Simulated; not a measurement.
# InNi2SbO6 (R3): which magnetic order lies lowest

Aim: compare the state of InNi2SbO6 (R3) with parallel moments with one other state at the same geometry.

Program: an electronic-structure code. Level of theory: DFT PBE+U (U_eff = 6.2 eV on Ni 3d), scalar-relativistic, plane waves, PAW. These are calculated values, not measurements.

## 1. Starting point

It takes space group R3 (No. 146, trigonal). Conventional cell: a = 5.310 Å, b = 5.310 Å, c = 14.257 Å, α = 90.00°, β = 90.00°, γ = 120.00°. In (site symmetry 3) has 6 O at 2.13 to 2.30 Å as nearest neighbours. Ni (site symmetry 3) is surrounded by 6 O at 2.06 to 2.16 Å. Ni (site symmetry 3) has 6 O at 2.09 to 2.18 Å as nearest neighbours. Sb (site symmetry 3) has 6 O at 2.01 to 2.06 Å as nearest neighbours. O (site symmetry 1) has 1 Sb at 2.01 Å and 2 Ni at 2.09 to 2.16 Å and 1 In at 2.30 Å as nearest neighbours. O (site symmetry 1) is surrounded by 1 Sb at 2.06 Å and 2 Ni at 2.06 to 2.18 Å and 1 In at 2.13 Å.

Structure file:

```cif
data_structure
_symmetry_space_group_name_H-M 'P 1'
_symmetry_Int_Tables_number 1
_cell_length_a 5.6555
_cell_length_b 5.6555
_cell_length_c 5.6555
_cell_angle_alpha 56.001
_cell_angle_beta 56.001
_cell_angle_gamma 56.001
_cell_volume 116.06
loop_
_atom_site_label
_atom_site_type_symbol
_atom_site_fract_x
_atom_site_fract_y
_atom_site_fract_z
_atom_site_occupancy
In1 In 0.20570 0.20570 0.20570 1
Ni1 Ni 0.99751 0.99751 0.99751 1
Ni2 Ni 0.49204 0.49204 0.49204 1
Sb1 Sb 0.69609 0.69609 0.69609 1
O1 O 0.78847 0.08152 0.41418 1
O2 O 0.08152 0.41418 0.78847 1
O3 O 0.41418 0.78847 0.08152 1
O4 O 0.30424 0.88471 0.61194 1
O5 O 0.88471 0.61194 0.30424 1
O6 O 0.61194 0.30424 0.88471 1
```

An earlier run at PBE+U (U_eff = 6.2 eV on Ni 3d) left this cell at 11.606 Å³/atom and -0.01 GPa (4×4×4 mesh).

## 2. Coarse mesh, to find the state of the open shells

File input.yaml:

```yaml
crystal:
  lattice:
    - [2.6551261691, 1.5329378085, 4.7523920186]
    - [-2.6551261691, 1.5329378085, 4.7523920186]
    - [0.0, -3.065875617, 4.7523920186]
  atoms:
    - { symbol: In, position: [0.2057009084, 0.2057009084, 0.2057009084] }
    - { symbol: Ni, position: [0.9975128483, 0.9975128483, 0.9975128483], spin: 2.0 }
    - { symbol: Ni, position: [0.4920442784, 0.4920442784, 0.4920442784], spin: -2.0 }
    - { symbol: Sb, position: [0.6960914646, 0.6960914646, 0.6960914646] }
    - { symbol: O, position: [0.7884711062, 0.0815151954, 0.4141762389] }
    - { symbol: O, position: [0.0815151954, 0.4141762389, 0.7884711062] }
    - { symbol: O, position: [0.4141762389, 0.7884711062, 0.0815151954] }
    - { symbol: O, position: [0.3042351468, 0.8847089373, 0.6119422054] }
    - { symbol: O, position: [0.8847089373, 0.6119422054, 0.3042351468] }
    - { symbol: O, position: [0.6119422054, 0.3042351468, 0.8847089373] }
basis:
  ecutwfc: 420
  ecutrho_ratio: 4
kpoints:
  mp_grid: { grid: [3, 3, 3] }
hamiltonian:
  xc: pbe
  hubbard: { sites: [{ species: Ni, l: d, u_eff: 6.2 }] }
scf:
  occupations: { method: gaussian, width: 0.05 }
output:
  forces: true
  stress: true
  eigenvalues: true
  populations: true
  hubbard: { sites: [{ species: Ni, l: d }] }
magnetization:
  spin_polarized: true
```

Launch:

```
$ dft run input.yaml --threads 8 --pin off --max-ram 22528MiB --backend cpu --events-out ev --progress --plain --runs-dir out
```

Log:

```text
Warning: RAYON_NUM_THREADS=8 ignored (pool sized by the plan → 8); use --threads N
In: projections on atomic orbitals take those of the free atom [Kr] 4d10 5s2 5p1, of charge +0.00 (hamiltonian.pseudopotentials.projection_atoms); the dataset's partial waves leave at most 3.8e-6 of an orbital's norm unspanned inside its sphere
Ni: projections on atomic orbitals take those of the free atom [Ne] 3s2 3p6 3d8 4s2, of charge +0.00 (hamiltonian.pseudopotentials.projection_atoms); the dataset's partial waves leave at most 1.6e-6 of an orbital's norm unspanned inside its sphere
Sb: projections on atomic orbitals take those of the free atom [Kr] 4d10 5s2 5p3, of charge +0.00 (hamiltonian.pseudopotentials.projection_atoms); the dataset's partial waves leave at most 3.6e-6 of an orbital's norm unspanned inside its sphere
O: projections on atomic orbitals take those of the free atom [He] 2s2 2p4, of charge +0.00 (hamiltonian.pseudopotentials.projection_atoms); the dataset's partial waves leave at most 1.9e-8 of an orbital's norm unspanned inside its sphere
Engine: dft, aarch64-unknown-linux-gnu
Pseudopotentials: kind: paw
Pseudopotential: In, paw, valence charge 13, recommended cutoff 420 eV (normal), In.paw
Pseudopotential: Ni, paw, valence charge 18, recommended cutoff 420 eV (normal), Ni.paw
Pseudopotential: Sb, paw, valence charge 15, recommended cutoff 420 eV (normal), Sb.paw
Pseudopotential: O, paw, valence charge 6, recommended cutoff 420 eV (normal), O.paw
Functional definition: PBE
  parameter kappa = 0.804
  parameter beta = 0.06672455060314922
  exchange = pbe_x(kappa = kappa, mu = beta*pi^2/3)
  correlation = pbe_c(beta = beta)
Crystal: 10 atoms, lattice volume = 116.057 Å³
Basis set: ecut = 420 eV, 2271 PW (Γ), exchange–correlation on 80×80×80 points (8 copies of the dense FFT grid, shifted against one another)
Bands: 63, of which v1, the nominal top of the filled ones, is band 50 counted from 1 (49 counted from 0)
Symmetry: 3 space group operations
Space group: R3 (ITA 146), of the structure as read, at distance tolerance 4.9e-5 Å
Magnetic group: BNS 146.10 (UNI 1240), of the structure as read, at distance tolerance 4.9e-5 Å
k-points: 6 of 27 (time reversal used)
Non-local potential: In, projectors of the file, l = 0: 2, l = 1: 2, l = 2: 2, l = 3: 2
Non-local potential: Ni, projectors of the file, l = 0: 3, l = 1: 2, l = 2: 3, l = 3: 1
Non-local potential: Sb, projectors of the file, l = 0: 2, l = 1: 2, l = 2: 2, l = 3: 2
Non-local potential: O, projectors of the file, l = 0: 2, l = 1: 2, l = 2: 1
PAW form: soft (Blöchl's): semilocal exchange-correlation on the pseudo side does not see the compensation charge
PAW one-centre angular grid: In, 590 points (default); XC on 64 Gauss nodes
PAW one-centre angular grid: Ni, 590 points (default); XC on 64 Gauss nodes
PAW one-centre angular grid: Sb, 590 points (default); XC on 64 Gauss nodes
PAW one-centre angular grid: O, 110 points (default); XC on 64 Gauss nodes
Initial density: superposition of atomic densities (chi_scale 0.1, normalization cell, long waves kept (reshape's long-wave potential 0.03 eV rms))
Starting moments: Σ|m| = 4 μB on 2 of 10 sites
Starting magnetic order: compensated ferrimagnet; no operation exchanges its spin sublattices
Initial wavefunctions: pseudopotential atomic-orbital guess
Functional: x = pbe(κ = 0.804, μ = 0.2195149727645171), c = pbe(β = 0.06672455060314922)
SCF iter   1: F=—  HF=-27169.367607 eV  |F-HF|=—  |Δ(HF+E_count)|=         —  Δρ=1.93e-1 (↑1.93e-1 ↓1.87e-1)  dr2=9.71e1  dr2_m=1.21e1  M=0.028 μB ∫|m|=0.992 μB  β_m=0.30  ethr=3.10e-3  ⟨swp⟩=5.7  Hψ=2712  notcnv=0  defer=4
preconditioner: auto → Kerker (q_TF=auto, 2.661 Å⁻¹)  [metal: Δε(μ)=0.017 eV  Ē_g=17.184 eV  σ=0.050 eV  W_gap=0.19  n_scr=34 (ndim 8)  ℏωp=31.6 eV  f_vac=0.004  D(μ)=6.24/eV (n_scr^D=58)]
spin=Collinear: Kerker preconditioning applied to the charge; magnetization (m = ρ↑ − ρ↓) channel mixes plain (no charge-response kernel on spin).
SCF iter   2: F=—  HF=-27157.772634 eV  |F-HF|=—  |Δ(HF+E_count)|=    1.16e1  Δρ=4.36e-2 (↑4.36e-2 ↓4.29e-2)  dr2=5.23e0  dr2_m=4.59e-1  M=0.000 μB ∫|m|=3.076 μB  β_m=0.30  ethr=3.10e-3  ⟨swp⟩=4.0  Hψ=1876  notcnv=0  defer=95
preconditioner: auto → Resta (q_TF=auto, 2.661 Å⁻¹)  ε∞=4.6  [insulator: Δε(μ)=0.839 eV  Ē_g=16.544 eV  σ=0.050 eV  W_gap=1.00  n_scr=34 (ndim 8)  ℏωp=31.6 eV  f_vac=0.003  D(μ)=0.00/eV (n_scr^D=0)  ε∞_Penn≈4.6]
spin=Collinear: Resta preconditioning applied to the charge; magnetization (m = ρ↑ − ρ↓) channel mixes plain (no charge-response kernel on spin).
SCF iter   3: F=—  HF=-27157.869614 eV  |F-HF|=—  |Δ(HF+E_count)|=   9.70e-2  Δρ=3.15e-2 (↑3.15e-2 ↓3.14e-2)  dr2=2.47e0  dr2_m=3.20e-1  M=0.000 μB ∫|m|=3.274 μB  β_m=1.00  ethr=3.10e-3  ⟨swp⟩=2.3  Hψ=1198  notcnv=0  defer=108
SCF iter   4: F=—  HF=-27158.245424 eV  |F-HF|=—  |Δ(HF+E_count)|=   3.76e-1  Δρ=1.53e-2 (↑1.53e-2 ↓1.42e-2)  dr2=1.35e-1  dr2_m=1.54e-1  M=0.000 μB ∫|m|=3.560 μB  β_m=1.00  ethr=2.47e-3  ⟨swp⟩=3.0  Hψ=1492  notcnv=0  defer=108
SCF iter   5: F=—  HF=-27159.156404 eV  |F-HF|=—  |Δ(HF+E_count)|=   9.11e-1  Δρ=1.59e-2 (↑1.57e-2 ↓1.59e-2)  dr2=5.36e-1  dr2_m=8.29e-2  M=0.000 μB ∫|m|=3.728 μB  β_m=1.00  ethr=1.35e-4  ⟨swp⟩=2.8  Hψ=1492  notcnv=0  defer=108
SCF iter   6: F=—  HF=-27159.775207 eV  |F-HF|=—  |Δ(HF+E_count)|=   6.19e-1  Δρ=9.42e-3 (↑9.35e-3 ↓9.42e-3)  dr2=3.47e-1  dr2_m=9.63e-3  M=0.000 μB ∫|m|=3.766 μB  β_m=1.00  ethr=1.35e-4  ⟨swp⟩=2.0  Hψ=1020  notcnv=0  defer=108
SCF iter   7: F=—  HF=-27160.123432 eV  |F-HF|=—  |Δ(HF+E_count)|=   3.48e-1  Δρ=4.20e-3 (↑4.20e-3 ↓4.14e-3)  dr2=9.60e-2  dr2_m=1.06e-3  M=0.000 μB ∫|m|=3.771 μB  β_m=0.30  ethr=1.35e-4  ⟨swp⟩=2.0  Hψ=1005  notcnv=0  defer=108
Mixer restart at iter 7: flushing history
spin-set hold released at iteration 7 (site moments contracting): the magnetisation degrees of freedom join the quasi-Newton model from the next iteration; the mixer history was flushed
SCF iter   8: F=—  HF=-27160.357830 eV  |F-HF|=—  |Δ(HF+E_count)|=   2.34e-1  Δρ=3.46e-3 (↑3.46e-3 ↓3.40e-3)  dr2=5.54e-2  dr2_m=3.39e-3  M=0.000 μB ∫|m|=3.787 μB  β_m=0.65  ethr=9.60e-5  ⟨swp⟩=2.0  Hψ=1018  notcnv=0  defer=108
SCF iter   9: F=—  HF=-27160.636223 eV  |F-HF|=—  |Δ(HF+E_count)|=   2.78e-1  Δρ=2.72e-3 (↑2.69e-3 ↓2.72e-3)  dr2=2.17e-2  dr2_m=3.17e-3  M=0.000 μB ∫|m|=3.837 μB  β_m=0.65  ethr=5.54e-5  ⟨swp⟩=2.2  Hψ=1300  notcnv=0  defer=108
[... 7 lines left out ...]
SCF iter  17: F=—  HF=-27160.630922 eV  |F-HF|=—  |Δ(HF+E_count)|=   3.34e-6  Δρ=2.94e-5 (↑2.94e-5 ↓2.27e-5)  dr2=1.44e-6  dr2_m=1.21e-7  M=0.000 μB ∫|m|=3.824 μB  β_m=0.96  ethr=1.00e-9  ⟨swp⟩=2.0  Hψ=1248  notcnv=0  defer=108
SCF iter  18: F=—  HF=-27160.630924 eV  |F-HF|=—  |Δ(HF+E_count)|=   2.59e-6  Δρ=3.37e-5 (↑3.37e-5 ↓2.48e-5)  dr2=2.04e-6  dr2_m=1.51e-7  M=0.000 μB ∫|m|=3.824 μB  β_m=0.90  ethr=1.00e-9  ⟨swp⟩=2.1  Hψ=1244  notcnv=0  defer=108
SCF iter  19: F=—  HF=-27160.630926 eV  |F-HF|=—  |Δ(HF+E_count)|=   2.12e-6  Δρ=1.23e-5 (↑1.15e-5 ↓1.23e-5)  dr2=3.33e-7  dr2_m=3.47e-8  M=0.000 μB ∫|m|=3.824 μB  β_m=0.95  ethr=1.00e-9  ⟨swp⟩=2.0  Hψ=1242  notcnv=0  defer=108
SCF iter  20: F=—  HF=-27160.630927 eV  |F-HF|=—  |Δ(HF+E_count)|=   8.60e-7  Δρ=8.90e-6 (↑8.35e-6 ↓8.90e-6)  dr2=1.52e-7  dr2_m=9.54e-9  M=0.000 μB ∫|m|=3.824 μB  β_m=0.91  ethr=3.33e-10  ⟨swp⟩=2.2  Hψ=1252  notcnv=0  defer=108
SCF iter  21: F=-27160.630927 eV  HF=-27160.630927 eV  |F-HF|=5.92e-9  |Δ(HF+E_count)|=   1.78e-8  Δρ=2.41e-6 (↑2.41e-6 ↓1.86e-6)  dr2=1.30e-8  dr2_m=1.13e-9  M=0.000 μB ∫|m|=3.824 μB  ethr=1.00e-10  ⟨swp⟩=11.5  Hψ=3902  notcnv=0
SCF 1 converged in 21 iterations: F = -27160.630927 eV  dr2 = 1.30e-8
Symmetry: 1 space group operations
k-points: 14 of 27 (time reversal used)
[... 1 line left out ...]
Starting moments: Σ|m| = 4 μB on 2 of 10 sites; this step starts from the density that it was given
[... 4 lines left out ...]
spin=Collinear: Resta preconditioning applied to the charge; magnetization (m = ρ↑ − ρ↓) channel mixes plain (no charge-response kernel on spin).
[... 3 lines left out ...]
SCF 2 converged in 4 iterations: F = -27160.630927 eV  dr2 = 1.65e-8
an SCF along what the orbitals of the run's state read of its open shells (or to have them read: on a GPU, or by another smearing), with 2 of the crystal's symmetry operations given up (14 k-points in place of 6), reached no lower state that the run goes on to. This is no proof of a minimum
SCF converged after 21 iterations
Magnetization: 0.0000 μB (50.0000 up, 50.0000 down)
Absolute magnetization: 3.8287 μB (∫|ρ↑−ρ↓|, with the PAW one-centre terms)
Spin contamination: 1.9861 ħ² per cell (⟨S²⟩ above its minimum at these occupations)
Per-site moments (μB) at R_I (Å): [(0.0009568862895250889, 0.8770442072789189), (1.6974662025248517, 0.8512790367708036), (-1.7068610454610076, 0.8612997104166363), (-0.0009605855194719922, 0.8272324914230494), (0.0050595005346513264, 0.8272324914230497), (0.005059500534651346, 0.8272324914230494), (0.005059500534651283, 0.8272324914230497), (-0.002684845303568728, 0.849751986212049), (-0.0026848453035688896, 0.8497519862120484), (-0.002684845303568869, 0.849751986212049)]
Free energy (F): -27160.630927 eV
Harris-Foulkes:  -27160.630927 eV  (|F-HF|=5.92e-9)
Internal energy: -27160.630927 eV  (E = F + TS)
E sigma→0 (E₀):  -27160.630927 eV
Fermi energy:    10.112738 eV
--- Per-component energies (eV) ---
  E_band       = -1006.476834
  E_kinetic    = 2049.619886
  E_local      = -13154.243852  (includes V_loc(G=0)·N_el)
  E_nonlocal   = 2312.704250
  E_hartree    = 5443.681565
  E_xc         = -956.776909
  E_vxc        = -967.674561  (∫ρ·V_xc dr)
  E_hubbard    = 1.579232  (on-site DFT+U / exact-exchange correction)
  E_vhub       = -47.911161  (the Hubbard potential's part of the band-sum identity)
  E_paw        = -12954.990555  (= ΣΔE_a)
  E_vpaw       = -2086.356440  (= ΣTr[D̂ρ^β])
  E_aug_tail   = 0.015547  (compensation charges beyond the density's cutoff)
  E_ewald      = -9902.220091
  E_smearing   = -0.000000  (= −TS)
  E_closure    = 0.000000  (closes the sum)
  Σ components = -27160.630927   (vs F -27160.630927, Δ=0.00e0)
--- Forces (eV/Å), atoms counted from 1 ---
  atom   1  In     0.00000000    -0.00000000    -0.01125404
  atom   2  Ni     0.00000000    -0.00000000     0.09735506
  atom   3  Ni    -0.00000000     0.00000000     0.09337356
  atom   4  Sb    -0.00000000     0.00000000     0.00186609
  atom   5  O     -0.00870612     0.01481678    -0.02862070
  atom   6  O      0.01718477     0.00013133    -0.02862070
  atom   7  O     -0.00847865    -0.01494811    -0.02862070
  atom   8  O      0.00421988    -0.03205839    -0.03180598
  atom   9  O     -0.02987332     0.01237467    -0.03180598
  atom  10  O      0.02565344     0.01968371    -0.03180598
  max |Σ_I F_I| component: 6.06e-5 eV/Å
--- Stress (GPa, compression-positive) ---
       -0.122856       0.000054      -0.000000
       -0.000054      -0.122856      -0.000000
       -0.000000      -0.000000      -0.187777
  P = ⅓ Tr σ = -0.1445 GPa (-1.445 kbar)
--- Band table (eV; the first three rows and the last of 12) ---
[... 4 lines left out ...]
Occupation matrices written to <dir>
--- Löwdin populations: 10 sites ---
  site symbol       q [e]    m [muB]
     0     In     11.9612     0.0021
     1     Ni     16.7140     1.7135
     2     Ni     16.7008    -1.7257
     3     Sb     12.8578    -0.0001
     4      O      6.8833     0.0019
     5      O      6.8833     0.0019
     6      O      6.8833     0.0019
     7      O      6.8739     0.0018
     8      O      6.8739     0.0018
     9      O      6.8739     0.0018
  spilling = 0.004946 (of n_electrons = 100.000000)
--- Occupation matrices: 2 shells (run DFT+U table (all-electron-ortho-atomic); ε = 3.62e-3) ---
  Ni1 d_3D: site group C3 (3)
  Ni1 d_3D up     Tr n = 4.9850  λ = 0.996 0.996 0.997 0.998 0.998  [5× z2 0.20 E(0.80)]
  Ni1 d_3D dn     Tr n = 3.2560  λ = 0.134 0.134 0.995 0.996 0.996  [2× xz 0.32 E(1.00) | 3× z2 0.33 E(0.67)]
  Ni2 d_3D: site group C3 (3)
  Ni2 d_3D up     Tr n = 3.2472  λ = 0.129 0.129 0.996 0.996 0.996  [2× xz 0.33 E(1.00) | 3× z2 0.33 E(0.67)]
  Ni2 d_3D dn     Tr n = 4.9859  λ = 0.996 0.996 0.997 0.998 0.998  [5× z2 0.20 E(0.80)]
  Tr n, λ and their labels are of the run-group-symmetrised matrices; stabiliser: 3 of 6 elements of G0×{1,Θ} (closed), max defect 2.2e-15 at τ = 7.7e-4
```

Run time: 9.4 s. Hardware: 8 threads of Arm Neoverse V2, shared host; peak memory 1.1 GiB.

In short: volume 11.606 Å³/atom, pressure -0.14 GPa, gap on the mesh 1.51 eV, moments in the atoms' spheres Ni 1.70, -1.71 μB.

(Continued in part 2 of 3.)
